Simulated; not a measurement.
# GaGe2H (triplet): from a generated start to a stationary point

Aim: relax a generated start of GaGe2H (triplet) and see which bonds hold.

Program: an electronic-structure code, Gaussian basis. Level of theory: UKS PBE0/def2-TZVP. These are calculated values, not measurements.

## Step 1: The starting structure

4 atoms, charge 0, spin multiplicity 3.

Atoms are counted from 1 here; the program's logs count them from 0.

Bond lengths: Ge1–Ga2 2.278 Å, Ga2–Ge3 2.278 Å, Ga2–H4 1.530 Å. Angles: Ge1–Ga2–Ge3 162.3°, Ge1–Ga2–H4 98.8°, Ge3–Ga2–H4 98.8°.

As a file:

```
Ge   -2.25060   -0.12174    0.00000
Ga    0.00000    0.22826    0.00000
Ge    2.25060   -0.12174    0.00000
H     0.00000    1.75826    0.00000
```

The start was built by rule and, where that kept it together, relaxed with GFN2-xTB. Sticks and bond lists go by distance. No spin-orbit coupling is included. 

## Step 2: The run

Contents of in.yaml:

```yaml
crystal:
  periodic: [false, false, false]
  atoms:
    - {symbol: Ge, position_ang: [-2.250600, -0.121744, 0.000000]}
    - {symbol: Ga, position_ang: [0.000000, 0.228256, 0.000000]}
    - {symbol: Ge, position_ang: [2.250600, -0.121744, 0.000000]}
    - {symbol: H, position_ang: [0.000000, 1.758256, 0.000000]}
basis:
  gaussian: {orbitals: def2-TZVP}
magnetization: {spin_polarized: true, initial_magnetization: 2}
hamiltonian: {xc: pbe0}
relax: {f_tol: 0.004, max_steps: 80}
```

Started as:

```console
> dft run in.yaml --threads 1 --pin off --events-out ev --progress --plain --max-ram 2176MiB
```

Log:

```text
Functional definition: PBE0
  name "PBE0"
  cite "Adamo & Barone, J. Chem. Phys. 110, 6158 (1999) doi:10.1063/1.478522"
  cite "Perdew, Burke & Ernzerhof, Phys. Rev. Lett. 77, 3865 (1996) doi:10.1103/PhysRevLett.77.3865"
  parent pbe
  parameter a = 0.25
  parameter kappa = 0.804
  parameter beta = 0.06672455060314922
  exchange = (1 - a)*pbe_x(kappa = kappa, mu = beta*pi^2/3) + a*exact_x
  correlation = pbe_c(beta = beta)
1054 factors; integrals over basis functions are off by at most 3.7e-4 eV
mean field evaluation 1: about -165405.1500 eV, gradient 1.7e1 eV
mean field evaluation 2: about -165405.2106 eV, gradient 1.7e1 eV
mean field evaluation 4: about -165406.0471 eV, gradient 9.0e-1 eV
mean field evaluation 8: about -165406.0722 eV, gradient 8.3e-2 eV
mean field evaluation 16: about -165406.0724 eV, gradient 4.2e-4 eV
mean field evaluation 32: about -165406.0744 eV, gradient 2.0e-1 eV
mean field -165406.53456714 eV, -6078.5780287666 hartree, gradient 1.8e-6 eV, S^2 2.007950; 6 other end points of the search recorded, 0 dependent functions left out
the calculation of the forces begins
reference -165406.53459267 eV, -6078.5780297046 hartree; 49, 47 occupied and 101, 103 virtual orbitals, 1054 factors
relax step   1: F+E_penalty+E_count = -165406.53456714 eV  Δ(F+E_penalty+E_count) = +0.000e0 eV  max|allowed force component| = 1.721e0 eV/Å  Δτ_max = 0.0000 Å  (222 SCF iters, accepted)
these checks for a lower state are left out or cut short: starts, cluster_reference, orbital_swaps, neighbouring_geometries, increment
1054 factors; integrals over basis functions are off by at most 4.4e-4 eV
mean field evaluation 64: about -165406.7487 eV, gradient 7.0e0 eV
mean field -165406.82183044 eV, -6078.5885854980 hartree, gradient 1.6e-5 eV, S^2 2.007929; 0 other end points of the search recorded, 0 dependent functions left out
the calculation of the forces begins
reference -165406.82185653 eV, -6078.5885864567 hartree; 49, 47 occupied and 101, 103 virtual orbitals, 1054 factors
relax step   2: F+E_penalty+E_count = -165406.82183044 eV  Δ(F+E_penalty+E_count) = -2.873e-1 eV  max|allowed force component| = 3.838e-1 eV/Å  Δτ_max = 0.1222 Å  (58 SCF iters, accepted)
these checks for a lower state are left out or cut short: starts, cluster_reference, orbital_swaps, neighbouring_geometries, increment
1054 factors; integrals over basis functions are off by at most 5.0e-4 eV
mean field -165406.84557043 eV, -6078.5894579265 hartree, gradient 5.7e-6 eV, S^2 2.008011; 0 other end points of the search recorded, 0 dependent functions left out
the calculation of the forces begins
reference -165406.84559688 eV, -6078.5894588984 hartree; 49, 47 occupied and 101, 103 virtual orbitals, 1054 factors
relax step   3: F+E_penalty+E_count = -165406.84557043 eV  Δ(F+E_penalty+E_count) = -2.374e-2 eV  max|allowed force component| = 9.177e-2 eV/Å  Δτ_max = 0.0517 Å  (58 SCF iters, accepted)
these checks for a lower state are left out or cut short: starts, cluster_reference, orbital_swaps, neighbouring_geometries, increment
1054 factors; integrals over basis functions are off by at most 4.9e-4 eV
mean field -165406.85345875 eV, -6078.5897478171 hartree, gradient 1.4e-5 eV, S^2 2.007973; 0 other end points of the search recorded, 0 dependent functions left out
the calculation of the forces begins
reference -165406.85348559 eV, -6078.5897488033 hartree; 49, 47 occupied and 101, 103 virtual orbitals, 1054 factors
relax step   4: F+E_penalty+E_count = -165406.85345875 eV  Δ(F+E_penalty+E_count) = -7.888e-3 eV  max|allowed force component| = 5.923e-2 eV/Å  Δτ_max = 0.0591 Å  (59 SCF iters, accepted)
these checks for a lower state are left out or cut short: starts, cluster_reference, orbital_swaps, neighbouring_geometries, increment
1054 factors; integrals over basis functions are off by at most 4.6e-4 eV
mean field evaluation 96: about -165406.8095 eV, gradient 6.6e-1 eV
mean field -165406.86448066 eV, -6078.5901528645 hartree, gradient 4.6e-6 eV, S^2 2.007871; 0 other end points of the search recorded, 0 dependent functions left out
the calculation of the forces begins
reference -165406.86450839 eV, -6078.5901538837 hartree; 49, 47 occupied and 101, 103 virtual orbitals, 1054 factors
relax step   5: F+E_penalty+E_count = -165406.86448066 eV  Δ(F+E_penalty+E_count) = -1.102e-2 eV  max|allowed force component| = 2.345e-1 eV/Å  Δτ_max = 0.1926 Å  (70 SCF iters, accepted)
these checks for a lower state are left out or cut short: starts, cluster_reference, orbital_swaps, neighbouring_geometries, increment
1054 factors; integrals over basis functions are off by at most 4.7e-4 eV
mean field -165406.87360682 eV, -6078.5904882447 hartree, gradient 3.3e-6 eV, S^2 2.007869; 0 other end points of the search recorded, 0 dependent functions left out
the calculation of the forces begins
reference -165406.87363428 eV, -6078.5904892542 hartree; 49, 47 occupied and 101, 103 virtual orbitals, 1054 factors
relax step   6: F+E_penalty+E_count = -165406.87360682 eV  Δ(F+E_penalty+E_count) = -9.126e-3 eV  max|allowed force component| = 1.355e-1 eV/Å  Δτ_max = 0.0706 Å  (68 SCF iters, accepted)
these checks for a lower state are left out or cut short: starts, cluster_reference, orbital_swaps, neighbouring_geometries, increment
1054 factors; integrals over basis functions are off by at most 4.5e-4 eV
mean field evaluation 128: about -165406.8744 eV, gradient 2.3e-6 eV
mean field -165406.87441745 eV, -6078.5905180348 hartree, gradient 2.3e-6 eV, S^2 2.007843; 0 other end points of the search recorded, 0 dependent functions left out
the calculation of the forces begins
reference -165406.87444493 eV, -6078.5905190448 hartree; 49, 47 occupied and 101, 103 virtual orbitals, 1054 factors
relax step   7: F+E_penalty+E_count = -165406.87441745 eV  Δ(F+E_penalty+E_count) = -8.106e-4 eV  max|allowed force component| = 1.185e-2 eV/Å  Δτ_max = 0.0108 Å  (66 SCF iters, accepted)
these checks for a lower state are left out or cut short: starts, cluster_reference, orbital_swaps, neighbouring_geometries, increment
1054 factors; integrals over basis functions are off by at most 4.5e-4 eV
mean field -165406.87443227 eV, -6078.5905185798 hartree, gradient 1.9e-6 eV, S^2 2.007839; 0 other end points of the search recorded, 0 dependent functions left out
the calculation of the forces begins
reference -165406.87445974 eV, -6078.5905195892 hartree; 49, 47 occupied and 101, 103 virtual orbitals, 1054 factors
relax step   8: F+E_penalty+E_count = -165406.87443227 eV  Δ(F+E_penalty+E_count) = -1.483e-5 eV  max|allowed force component| = 1.130e-3 eV/Å  Δτ_max = 0.0059 Å  (63 SCF iters, accepted)
1054 factors; integrals over basis functions are off by at most 4.5e-4 eV
mean field evaluation 160: about -165406.5021 eV, gradient 7.1e-4 eV
mean field evaluation 192: about -165406.5714 eV, gradient 1.9e-1 eV
mean field -165406.87443227 eV, -6078.5905185798 hartree, gradient 1.9e-6 eV, S^2 2.007839; 7 other end points of the search recorded, 0 dependent functions left out
the calculation of the forces begins
reference -165406.87445974 eV, -6078.5905195892 hartree; 49, 47 occupied and 101, 103 virtual orbitals, 1054 factors
Total energy: -165406.87445974 eV, -6078.5905195892 hartree
Atom 0 at    -2.253482    -0.456946     0.000000 Å, force    -0.001130    -0.000230    -0.000000 eV/Å
Atom 1 at     0.000000     0.533286    -0.000000 Å, force    -0.000000     0.000143     0.000000 eV/Å
Atom 2 at     2.253482    -0.456946     0.000000 Å, force     0.001130    -0.000230    -0.000000 eV/Å
Atom 3 at     0.000000     2.123631     0.000000 Å, force     0.000000     0.000318    -0.000000 eV/Å
Dipole moment:    -0.000000    -0.080621    -0.000000 e Å
```

Wall time 4.7 min (1 thread of Intel Xeon Platinum 8175M at 2.50GHz, shared host); peak memory 0.63 GiB.

The steps of the relaxation:

```
step  energy from step 1 (eV)  largest force component (eV/Å)
   1                   0.0000                          1.7210
   2                  -0.2873                          0.3838
   3                  -0.3110                          0.0918
   4                  -0.3189                          0.0592
   5                  -0.3299                          0.2345
   6                  -0.3390                          0.1355
   7                  -0.3399                          0.0118
   8                  -0.3399                          0.0011
```

Close pairs (by a distance rule), those that changed most:

```
   bond  before (Å)  after (Å)  change (Å)
Ge1–Ga2       2.278      2.461      +0.184
Ga2–Ge3       2.278      2.461      +0.184
 Ga2–H4       1.530      1.590      +0.060
```

Mulliken charges at the end point, from the report:

```
atom  value (e)
 Ge1      -0.08
 Ga2       0.23
 Ge3      -0.08
  H4      -0.07
```

At the end: Bond lengths: Ge1–Ga2 2.461 Å, Ga2–Ge3 2.461 Å, Ga2–H4 1.590 Å. Angles: Ge1–Ga2–Ge3 132.6°, Ge1–Ga2–H4 113.7°, Ge3–Ga2–H4 113.7°.

## Step 3: Outcome

| quantity | value |
| --- | --- |
| steps | 8 |
| energy gained | 0.340 eV |
| shift from the start (rms) | 0.336 Å |
| total energy | -165406.8745 eV |
| dipole moment | 0.39 D |
| ⟨S²⟩ | 2.008 |

What this shows: The bonds of the start are those of the end. Ge1–Ga2 went from 2.278 to 2.461 Å. No vibrations were run, so this is a stationary point, not a proven minimum, and this spin need not be the ground state's.
